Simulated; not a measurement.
# CaAlSiH: elastic constants

Aim: the elastic tensor from the stress of slightly strained cells, and the moduli that follow. Runs: reference run (LAPW); unstrained (LAPW); film at in-plane strain -0.02 (LAPW); film at in-plane strain -0.01 (LAPW); film at in-plane strain -0.005 (LAPW); film at in-plane strain +0.005 (LAPW); film at in-plane strain +0.01 (LAPW); film at in-plane strain +0.02 (LAPW). Companion runs by PAW are cited.

Program: an electronic-structure code. Level of theory: DFT PBEsol, all-electron LAPW, scalar-relativistic unless said. These are calculated values, not measurements.

## 1. Starting point

It takes space group P3m1 (No. 156, trigonal). Conventional cell: a = 4.124 Å, b = 4.124 Å, c = 4.550 Å, α = 90.00°, β = 90.00°, γ = 120.00°. Ca (site symmetry 3m) is surrounded by 3 H at 2.40 Å. Al (site symmetry 3m) has 1 H at 1.77 Å and 3 Si at 2.43 Å as nearest neighbours. Around Si (site symmetry 3m) lie 3 Al at 2.43 Å. H (site symmetry 3m) is surrounded by 1 Al at 1.77 Å and 3 Ca at 2.40 Å.

Structure file:

```
CELL_PARAMETERS angstrom
4.12416 0.00000 0.00000
-2.06208 3.57163 0.00000
0.00000 0.00000 4.54988
ATOMIC_POSITIONS crystal
Ca 0.00000 0.00000 0.00466
Al 0.66667 0.33333 0.46232
Si 0.33333 0.66667 0.56550
H 0.66667 0.33333 0.07422
```

Cartesian axes are those of the input's lattice vectors. The structure goes back to a database entry.

## 2. Reference run, fine mesh, LAPW

input.yaml reads:

```yaml
crystal:
  lattice:
    - [4.1241608765, 0.0, 0.0]
    - [-2.06208043825, 3.57162808834, 0.0]
    - [0.0, 0.0, 4.54988380341]
  atoms:
    - { symbol: Ca, position: [0.0, 0.0, 1.004661783864] }
    - { symbol: Al, position: [0.666666666667, 0.333333333333, 0.462318524846] }
    - { symbol: Si, position: [0.333333333333, 0.666666666667, 0.565496121564] }
    - { symbol: H, position: [0.666666666667, 0.333333333333, 0.074223569726] }
kpoints:
  mp_grid: { grid: [10, 10, 8] }
scf:
  occupations: { method: fixed }
hamiltonian:
  xc: pbesol
  pseudopotentials: { kind: all_electron, lapw: { basis_error: 0.001 } }
output:
  forces: true
  stress: true
  eigenvalues: true
  eigenstates:
    nscf_kmesh: { grid: [10, 10, 6] }
    de_dk: true
    e_range: [-9, 10.22210090619]
checkpoint:
  write: ck
  write_wavefunctions: false
```

The run is started by

```sh
$ dft run input.yaml --threads 1 --pin off --max-ram 3072MiB --backend cpu --events-out ev --progress --plain --runs-dir out
```

What it wrote, shortened:

```text
[...]
Pseudopotentials: kind: all_electron
Pseudopotential: Ca, LAPW, valence charge 18, lapw/all_electron/scalar/gaussian/Ca, Koelling and Harmon's equation, gaussian nucleus
Pseudopotential: Al, LAPW, valence charge 11, lapw/all_electron/scalar/gaussian/Al, Koelling and Harmon's equation, gaussian nucleus
Pseudopotential: Si, LAPW, valence charge 12, lapw/all_electron/scalar/gaussian/Si, Koelling and Harmon's equation, gaussian nucleus
Pseudopotential: H, LAPW, valence charge 1, lapw/all_electron/scalar/gaussian/H, Koelling and Harmon's equation, gaussian nucleus
Functional definition: PBEsol
[...]
davidson cushion auto → on  (no smearing: the cushion is to keep the highest requested band from converging to the state above it; pin scf.eigensolver.cushion to override)
Crystal: 4 atoms, lattice volume = 67.020 Å³
Basis set: ecut = 283.936040109707 eV, 733 PW (Γ), exchange–correlation at level 2
Bands: 26, of which v1, the nominal top of the filled ones, is band 21 counted from 1 (20 counted from 0)
Symmetry: 6 space group operations
Space group: P3m1 (ITA 156), of the structure as read, at distance tolerance 4.1e-5 Å
k-points: 94 of 800 (time reversal used)
[...]
SCF iter   1: F=—  HF=-32981.599963 eV  |F-HF|=—  |Δ(HF+E_count)|=         —  Δρ=3.72e-2  dr2=1.12e0  ethr=2.67e-3  ⟨swp⟩=2.0  Hψ=16342  notcnv=0
[...]
the basis was enlarged: its passes take 165.7 KiB over the memory plan, 1 of 1 planned eigensolver slots
[...]
SCF iter  11: F=-32981.214354 eV  HF=-32981.214354 eV  |F-HF|=3.64e-11  |Δ(HF+E_count)|=  8.73e-11  Δρ=6.13e-8  dr2=3.70e-12  ethr=7.00e-12 (applied; sched 1.00e-12)  ⟨swp⟩=2.0  Hψ=7416  notcnv=0
[...]
NSCF: frozen V_eff on 72 k-points
SCF converged after 11 iterations
Free energy (F): -32981.214354 eV
[...]
E sigma→0 (E₀):  -32981.214354 eV
Fermi energy:    8.318714 eV
[...]
--- Forces (eV/Å), atoms counted from 1 ---
  atom   1  Ca     0.00000000     0.00000000     0.00445504
  atom   2  Al     0.00000000     0.00000000    -0.00961786
  atom   3  Si     0.00000000    -0.00000000    -0.00118210
  atom   4  H      0.00000000    -0.00000000     0.00634521
[...]
--- Stress (GPa, compression-positive) ---
       -0.082411       0.000000       0.000000
        0.000000      -0.082411      -0.000000
        0.000000      -0.000000      -0.049525
  P = ⅓ Tr σ = -0.0714 GPa (-0.714 kbar)
--- Band table (eV; the first three rows and the last of 94) ---
  k-point 0: bands = ["-399.1878", "-319.9033", "-319.8950", "-319.8950", "-124.8214", "-94.6302", "-81.0935", "-81.0935", "-81.0809", "-56.3229", "-56.2979", "-56.2979", "-32.6375", "-13.8018", "-13.6997", "-13.6997", "-1.9551", "3.7718", "6.3388", "7.1212", "7.1212", "9.5961", [...]
--- Fermi surface from the table of eigenstates not read: on its mesh, or on one of the eight of every second point, the electrons fill whole bands (an insulator's do; a metal wants a denser output.eigenstates.nscf_kmesh) ---
```


## 3. Reference run, band extrema, LAPW

input.yaml reads:

```yaml
crystal:
  lattice:
    - [4.1241608765, 0.0, 0.0]
    - [-2.06208043825, 3.57162808834, 0.0]
    - [0.0, 0.0, 4.54988380341]
  atoms:
    - { symbol: Ca, position: [0.0, 0.0, 1.004661783864] }
    - { symbol: Al, position: [0.666666666667, 0.333333333333, 0.462318524846] }
    - { symbol: Si, position: [0.333333333333, 0.666666666667, 0.565496121564] }
    - { symbol: H, position: [0.666666666667, 0.333333333333, 0.074223569726] }
kpoints:
  mp_grid: { grid: [10, 10, 8] }
scf:
  occupations: { method: fixed }
hamiltonian:
  xc: pbesol
  pseudopotentials: { kind: all_electron, lapw: { basis_error: 0.001 } }
output:
  eigenstates:
    kpoints:
      - [0.0, -0.545212914, 0.193556398]
      - [0.003281903, -0.546853865, 0.193556398]
      - [0.006563806, -0.548494816, 0.193556398]
      - [0.013127612, -0.551776719, 0.193556398]
      - [-0.003281903, -0.543571962, 0.193556398]
      - [-0.006563806, -0.541931011, 0.193556398]
      - [-0.013127612, -0.538649108, 0.193556398]
      - [0.0, -0.542370702, 0.193556398]
      - [0.0, -0.539528491, 0.193556398]
      - [0.0, -0.533844068, 0.193556398]
      - [0.0, -0.548055125, 0.193556398]
      - [0.0, -0.550897336, 0.193556398]
      - [0.0, -0.556581759, 0.193556398]
      - [0.0, -0.545212914, 0.19717708]
      - [0.0, -0.545212914, 0.200797763]
      - [0.0, -0.545212914, 0.208039128]
      - [0.0, -0.545212914, 0.189935715]
      - [0.0, -0.545212914, 0.186315033]
      - [0.0, -0.545212914, 0.179073668]
      - [0.002320656, -0.544363495, 0.193556398]
      - [0.004641311, -0.543514076, 0.193556398]
      - [0.009282623, -0.541815238, 0.193556398]
      - [-0.002320656, -0.546062332, 0.193556398]
      - [-0.004641312, -0.546911751, 0.193556398]
      - [-0.009282623, -0.548610589, 0.193556398]
      - [0.002320656, -0.546373241, 0.196116607]
      - [0.004641311, -0.547533569, 0.198676816]
      - [0.009282623, -0.549854225, 0.203797234]
      - [-0.002320656, -0.544052586, 0.190996189]
      - [-0.004641312, -0.542892258, 0.188435979]
      - [-0.009282623, -0.540571602, 0.183315561]
      - [0.0, -0.543203167, 0.196116607]
      - [0.0, -0.54119342, 0.198676816]
      - [0.0, -0.537173926, 0.203797234]
      - [0.0, -0.54722266, 0.190996189]
      - [0.0, -0.549232407, 0.188435979]
      - [0.0, -0.553251901, 0.183315561]
      - [0.001894807, -0.544519366, 0.1956468]
      - [0.003789615, -0.543825818, 0.197737202]
      - [0.00757923, -0.542438723, 0.201918006]
      - [-0.001894808, -0.545906461, 0.191465996]
      - [-0.003789615, -0.546600009, 0.189375594]
      - [-0.00757923, -0.547987104, 0.18519479]
      - [0.333333333, 0.333333333, 0.0]
      - [0.336615236, 0.331692382, 0.0]
      - [0.339897139, 0.33005143, 0.0]
      - [0.346460945, 0.326769527, 0.0]
      - [0.33005143, 0.334974285, 0.0]
      - [0.326769527, 0.336615236, 0.0]
      - [0.320205722, 0.339897139, 0.0]
      - [0.333333333, 0.336175545, 0.0]
      - [0.333333333, 0.339017756, 0.0]
      - [0.333333333, 0.344702179, 0.0]
      - [0.333333333, 0.330491122, 0.0]
      - [0.333333333, 0.327648911, 0.0]
      - [0.333333333, 0.321964488, 0.0]
      - [0.333333333, 0.333333333, 0.003620682]
      - [0.333333333, 0.333333333, 0.007241365]
      - [0.333333333, 0.333333333, 0.01448273]
      - [0.333333333, 0.333333333, -0.003620682]
      - [0.333333333, 0.333333333, -0.007241365]
      - [0.333333333, 0.333333333, -0.01448273]
      - [0.335653989, 0.334182752, 0.0]
      - [0.337974645, 0.335032171, 0.0]
      - [0.342615957, 0.336731009, 0.0]
      - [0.331012678, 0.332483914, 0.0]
      - [0.328692022, 0.331634495, 0.0]
      - [0.32405071, 0.329935657, 0.0]
      - [0.335653989, 0.332173005, 0.002560209]
      - [0.337974645, 0.331012678, 0.005120418]
      - [0.342615957, 0.328692022, 0.010240837]
      - [0.331012678, 0.334493661, -0.002560209]
      - [0.328692022, 0.335653989, -0.005120418]
      - [0.32405071, 0.337974645, -0.010240837]
      - [0.333333333, 0.33534308, 0.002560209]
      - [0.333333333, 0.337352827, 0.005120418]
      - [0.333333333, 0.341372321, 0.010240837]
      - [0.335228141, 0.334026881, 0.002090402]
      - [0.337122948, 0.334720429, 0.004180804]
      - [0.340912564, 0.336107524, 0.008361608]
      - [0.331438526, 0.332639786, -0.002090402]
      - [0.329543718, 0.331946238, -0.004180804]
      - [0.325754103, 0.330559143, -0.008361608]
      - [0.0, 0.0, -0.5]
      - [0.003281903, -0.001640951, -0.5]
      - [0.006563806, -0.003281903, -0.5]
      - [0.013127612, -0.006563806, -0.5]
      - [0.0, 0.002842211, -0.5]
      - [0.0, 0.005684423, -0.5]
      - [0.0, 0.011368845, -0.5]
      - [0.0, 0.0, -0.496379318]
      - [0.0, 0.0, -0.492758635]
      - [0.0, 0.0, -0.48551727]
      - [0.002320656, 0.000849419, -0.5]
      - [0.004641312, 0.001698838, -0.5]
      - [0.009282623, 0.003397676, -0.5]
      - [0.002320656, -0.001160328, -0.497439791]
      - [0.004641312, -0.002320656, -0.494879582]
      - [0.009282623, -0.004641312, -0.489759163]
      - [0.0, 0.002009747, -0.497439791]
      - [0.0, 0.004019494, -0.494879582]
      - [0.0, 0.008038988, -0.489759163]
      - [0.001894808, 0.000693548, -0.497909598]
      - [0.003789615, 0.001387095, -0.495819196]
      - [0.00757923, 0.002774191, -0.491638392]
    de_dk: true
    e_range: [-3, 3.191946894592]
checkpoint:
  read: ck
  post_process_only: true
```

The run is started by

```sh
$ dft run input.yaml --threads 1 --pin off --max-ram 3072MiB --backend cpu --events-out ev --progress --plain --runs-dir out
```

What it wrote, shortened:

```text
[...]
[... 6 set-up lines as earlier in the session ...]
[...]
Crystal: 4 atoms, lattice volume = 67.020 Å³
Basis set: ecut = 283.936040109707 eV, 733 PW (Γ), exchange–correlation at level 2
Bands: 26, of which v1, the nominal top of the filled ones, is band 21 counted from 1 (20 counted from 0)
[... 2 set-up lines as earlier in the session ...]
k-points: 94 of 800 (time reversal used)
[...]
Stability of the state it starts from, as read at its close in the unpolarized treatment: not read negative (Ritz values of 1 − χ₀K, real part plus size of imaginary part, from 0.99 to 1.0, by its mixing steps under the symmetry group of the SCF that read it)
[...]
NSCF: frozen V_eff on 94 k-points
the basis was enlarged: its passes take 165.7 KiB over the memory plan, 1 of 1 planned eigensolver slots
SCF 1: post-processed at a frozen density
NSCF: frozen V_eff on 105 k-points
post-processed at a frozen density (a non-self-consistent diagonalisation pass)
Frozen density: held to its close (this run's Kohn–Sham map moves it by 0.978 times the closing residual that it is held to, a close tighter than 2.5e-8 e/Å³ being held as that figure; up to 4 times is held)
Free energy (F): -32981.214354 eV
[...]
E sigma→0 (E₀):  -32981.214354 eV
Fermi energy:    8.318714 eV
[...]
--- Band table (eV; the first three rows and the last of 94) ---
[... band rows left out ...]
[...]
```

It took 34 s on 1 thread of Intel Xeon Platinum 8488C (Sapphire Rapids), shared host; peak memory 0.52 GiB.

## 4. Unstrained, LAPW

input.yaml reads:

```yaml
crystal:
  lattice:
    - [4.1241608765, 0.0, 0.0]
    - [-2.06208043825, 3.57162808834, 0.0]
    - [0.0, 0.0, 4.54988380341]
  atoms:
    - { symbol: Ca, position: [0.0, 0.0, 1.004661783864] }
    - { symbol: Al, position: [0.666666666667, 0.333333333333, 0.462318524846] }
    - { symbol: Si, position: [0.333333333333, 0.666666666667, 0.565496121564] }
    - { symbol: H, position: [0.666666666667, 0.333333333333, 0.074223569726] }
kpoints:
  mp_grid: { grid: [10, 10, 8] }
scf:
  occupations: { method: fixed }
  convergence: { dr2_threshold: 1.0e-10 }
hamiltonian:
  xc: pbesol
  pseudopotentials: { kind: all_electron, lapw: { basis_error: 0.0005 } }
output:
  forces: true
  stress: true
  eigenstates:
    kpoints:
      - [0.0, 0.0, 0.0]
      - [0.545212914, -0.545212914, -0.193556398]
      - [0.0, 0.545212914, -0.193556398]
      - [0.545212914, 0.0, 0.193556398]
      - [-0.666666667, 0.333333333, 0.0]
      - [0.0, 0.0, 0.5]
      - [-0.5, 0.0, 0.0]
      - [-0.5, 0.5, 0.0]
      - [0.0, -0.5, 0.0]
      - [-0.5, 0.0, -0.5]
      - [-0.5, 0.5, 0.5]
      - [0.0, -0.5, 0.5]
  eigenvalues: true
```

The run is started by

```sh
$ dft run input.yaml --threads 1 --pin off --max-ram 3072MiB --backend cpu --events-out ev --progress --plain --runs-dir out
```

What it wrote, shortened:

```text
[...]
[... 6 set-up lines as earlier in the session ...]
[...]
davidson cushion auto → on  (no smearing: the cushion is to keep the highest requested band from converging to the state above it; pin scf.eigensolver.cushion to override)
Crystal: 4 atoms, lattice volume = 67.020 Å³
[...]
SCF iter  10: F=-32981.215095 eV  HF=-32981.215095 eV  |F-HF|=6.55e-11  |Δ(HF+E_count)|=  4.37e-11  Δρ=2.01e-7  dr2=4.00e-11  ethr=7.09e-12 (applied; sched 4.02e-12)  ⟨swp⟩=2.1  Hψ=7383  notcnv=0
[...]
NSCF: frozen V_eff on 12 k-points
SCF converged after 10 iterations
Free energy (F): -32981.215095 eV
[...]
E sigma→0 (E₀):  -32981.215095 eV
Fermi energy:    8.318671 eV
[...]
--- Forces (eV/Å), atoms counted from 1 ---
  atom   1  Ca     0.00000000     0.00000000     0.00445468
  atom   2  Al     0.00000000     0.00000000    -0.00946705
  atom   3  Si     0.00000000    -0.00000000    -0.00117437
  atom   4  H      0.00000000    -0.00000000     0.00618695
[...]
--- Stress (GPa, compression-positive) ---
       -0.083062      -0.000000       0.000000
       -0.000000      -0.083062      -0.000000
        0.000000      -0.000000      -0.049843
  P = ⅓ Tr σ = -0.0720 GPa (-0.720 kbar)
--- Band table (eV; the first three rows and the last of 94) ---
[... band rows left out ...]
[...]
```

Wall time 67 s (1 thread of Intel Xeon Platinum 8488C (Sapphire Rapids), shared host); peak memory 0.61 GiB.

## 5. Film at in-plane strain -0.02, LAPW

Edit input.yaml of step 4 so:

```diff
@@ -2,10 +2,10 @@
   lattice:
-    - [4.1241608765, 0.0, 0.0]
-    - [-2.06208043825, 3.57162808834, 0.0]
-    - [0.0, 0.0, 4.54988380341]
+    - [4.04167765897, 0.0, 0.0]
+    - [-2.02083882949, 3.50019552657, 0.0]
+    - [0.0, 0.0, 4.63913948877]
   atoms:
-    - { symbol: Ca, position: [0.0, 0.0, 1.004661783864] }
-    - { symbol: Al, position: [0.666666666667, 0.333333333333, 0.462318524846] }
-    - { symbol: Si, position: [0.333333333333, 0.666666666667, 0.565496121564] }
-    - { symbol: H, position: [0.666666666667, 0.333333333333, 0.074223569726] }
+    - { symbol: Ca, position: [0.0, 0.0, 1.002304915545] }
+    - { symbol: Al, position: [0.666666666667, 0.333333333333, 0.456203480492] }
+    - { symbol: Si, position: [0.333333333333, 0.666666666667, 0.570856975148] }
+    - { symbol: H, position: [0.666666666667, 0.333333333333, 0.077334628815] }
 kpoints:
```

The run is started by

```sh
$ dft run input.yaml --threads 1 --pin off --max-ram 3072MiB --backend cpu --events-out ev --progress --plain --runs-dir out
```

What it wrote, shortened:

```text
[...]
[... 6 set-up lines as earlier in the session ...]
[...]
davidson cushion auto → on  (no smearing: the cushion is to keep the highest requested band from converging to the state above it; pin scf.eigensolver.cushion to override)
Crystal: 4 atoms, lattice volume = 65.628 Å³
[...]
SCF iter  10: F=-32981.184788 eV  HF=-32981.184788 eV  |F-HF|=7.28e-11  |Δ(HF+E_count)|=  7.28e-11  Δρ=2.28e-7  dr2=5.06e-11  ethr=7.09e-12 (applied; sched 4.33e-12)  ⟨swp⟩=2.3  Hψ=7385  notcnv=0
[...]
NSCF: frozen V_eff on 12 k-points
SCF converged after 10 iterations
Free energy (F): -32981.184788 eV
[...]
E sigma→0 (E₀):  -32981.184788 eV
Fermi energy:    8.432460 eV
[...]
--- Forces (eV/Å), atoms counted from 1 ---
  atom   1  Ca    -0.00000000    -0.00000000    -0.00099651
  atom   2  Al    -0.00000000    -0.00000000    -0.00256668
  atom   3  Si     0.00000000     0.00000000    -0.00246677
  atom   4  H      0.00000000     0.00000000     0.00603029
[...]
--- Stress (GPa, compression-positive) ---
        3.773005       0.000000      -0.000000
       -0.000000       3.773005       0.000000
       -0.000000       0.000000      -0.034620
  P = ⅓ Tr σ = 2.5038 GPa (25.038 kbar)
--- Band table (eV; the first three rows and the last of 94) ---
[... band rows left out ...]
[...]
```

Run time: 70 s. Hardware: 1 thread of Intel Xeon Platinum 8488C (Sapphire Rapids), shared host; peak memory 0.62 GiB.

## 6. Film at in-plane strain -0.01, LAPW

Edit input.yaml of step 5 so:

```diff
@@ -2,10 +2,10 @@
   lattice:
-    - [4.04167765897, 0.0, 0.0]
-    - [-2.02083882949, 3.50019552657, 0.0]
-    - [0.0, 0.0, 4.63913948877]
+    - [4.08291926773, 0.0, 0.0]
+    - [-2.04145963387, 3.53591180746, 0.0]
+    - [0.0, 0.0, 4.59420286581]
   atoms:
-    - { symbol: Ca, position: [0.0, 0.0, 1.002304915545] }
-    - { symbol: Al, position: [0.666666666667, 0.333333333333, 0.456203480492] }
-    - { symbol: Si, position: [0.333333333333, 0.666666666667, 0.570856975148] }
-    - { symbol: H, position: [0.666666666667, 0.333333333333, 0.077334628815] }
+    - { symbol: Ca, position: [0.0, 0.0, 1.003658784634] }
+    - { symbol: Al, position: [0.666666666667, 0.333333333333, 0.45913874551] }
+    - { symbol: Si, position: [0.333333333333, 0.666666666667, 0.568131559] }
+    - { symbol: H, position: [0.666666666667, 0.333333333333, 0.075770910856] }
 kpoints:
```

The run is started by

```sh
$ dft run input.yaml --threads 1 --pin off --max-ram 3072MiB --backend cpu --events-out ev --progress --plain --runs-dir out
```

What it wrote, shortened:

```text
[...]
[... 6 set-up lines as earlier in the session ...]
[...]
davidson cushion auto → on  (no smearing: the cushion is to keep the highest requested band from converging to the state above it; pin scf.eigensolver.cushion to override)
Crystal: 4 atoms, lattice volume = 66.326 Å³
[...]
SCF iter  10: F=-32981.208013 eV  HF=-32981.208013 eV  |F-HF|=5.09e-11  |Δ(HF+E_count)|=  4.37e-11  Δρ=2.12e-7  dr2=4.46e-11  ethr=7.09e-12 (applied; sched 4.14e-12)  ⟨swp⟩=2.2  Hψ=7366  notcnv=0
[...]
NSCF: frozen V_eff on 12 k-points
SCF converged after 10 iterations
Free energy (F): -32981.208013 eV
[...]
E sigma→0 (E₀):  -32981.208013 eV
Fermi energy:    8.379181 eV
[...]
--- Forces (eV/Å), atoms counted from 1 ---
  atom   1  Ca     0.00000000     0.00000000    -0.00105696
  atom   2  Al     0.00000000     0.00000000    -0.00266669
  atom   3  Si    -0.00000000    -0.00000000    -0.00124509
  atom   4  H      0.00000000    -0.00000000     0.00496900
[...]
--- Stress (GPa, compression-positive) ---
        1.785367      -0.000000      -0.000000
       -0.000000       1.785367       0.000000
       -0.000000       0.000000      -0.028546
  P = ⅓ Tr σ = 1.1807 GPa (11.807 kbar)
--- Band table (eV; the first three rows and the last of 94) ---
[... band rows left out ...]
[...]
```

Run time: 71 s. Hardware: 1 thread of Intel Xeon Platinum 8488C (Sapphire Rapids), shared host; peak memory 0.61 GiB.

## 7. Film at in-plane strain -0.005, LAPW

Edit input.yaml of step 6 so:

```diff
@@ -2,10 +2,10 @@
   lattice:
-    - [4.08291926773, 0.0, 0.0]
-    - [-2.04145963387, 3.53591180746, 0.0]
-    - [0.0, 0.0, 4.59420286581]
+    - [4.10354007212, 0.0, 0.0]
+    - [-2.05177003606, 3.5537699479, 0.0]
+    - [0.0, 0.0, 4.57119755983]
   atoms:
-    - { symbol: Ca, position: [0.0, 0.0, 1.003658784634] }
-    - { symbol: Al, position: [0.666666666667, 0.333333333333, 0.45913874551] }
-    - { symbol: Si, position: [0.333333333333, 0.666666666667, 0.568131559] }
-    - { symbol: H, position: [0.666666666667, 0.333333333333, 0.075770910856] }
+    - { symbol: Ca, position: [0.0, 0.0, 1.004307960624] }
+    - { symbol: Al, position: [0.666666666667, 0.333333333333, 0.460657880086] }
+    - { symbol: Si, position: [0.333333333333, 0.666666666667, 0.566767310406] }
+    - { symbol: H, position: [0.666666666667, 0.333333333333, 0.074966848884] }
 kpoints:
```

The run is started by

```sh
$ dft run input.yaml --threads 1 --pin off --max-ram 3072MiB --backend cpu --events-out ev --progress --plain --runs-dir out
```

What it wrote, shortened:

```text
[...]
[... 6 set-up lines as earlier in the session ...]
[...]
davidson cushion auto → on  (no smearing: the cushion is to keep the highest requested band from converging to the state above it; pin scf.eigensolver.cushion to override)
Crystal: 4 atoms, lattice volume = 66.662 Å³
[...]
SCF iter  10: F=-32981.213508 eV  HF=-32981.213508 eV  |F-HF|=7.28e-11  |Δ(HF+E_count)|=  3.64e-11  Δρ=2.06e-7  dr2=4.21e-11  ethr=7.09e-12 (applied; sched 4.09e-12)  ⟨swp⟩=2.1  Hψ=7371  notcnv=0
[...]
NSCF: frozen V_eff on 12 k-points
SCF converged after 10 iterations
Free energy (F): -32981.213508 eV
[...]
E sigma→0 (E₀):  -32981.213508 eV
Fermi energy:    8.351388 eV
[...]
--- Forces (eV/Å), atoms counted from 1 ---
  atom   1  Ca     0.00000000     0.00000000    -0.00121130
  atom   2  Al     0.00000000     0.00000000    -0.00220835
  atom   3  Si    -0.00000000     0.00000000    -0.00040592
  atom   4  H     -0.00000000    -0.00000000     0.00382581
[...]
--- Stress (GPa, compression-positive) ---
        0.839517      -0.000000       0.000000
        0.000000       0.839517      -0.000000
        0.000000      -0.000000      -0.020045
  P = ⅓ Tr σ = 0.5530 GPa (5.530 kbar)
--- Band table (eV; the first three rows and the last of 94) ---
[... band rows left out ...]
[...]
```

Run time: 63 s. Hardware: 1 thread of Intel Xeon Platinum 8488C (Sapphire Rapids), shared host; peak memory 0.62 GiB.

[end of part 1 of 2]
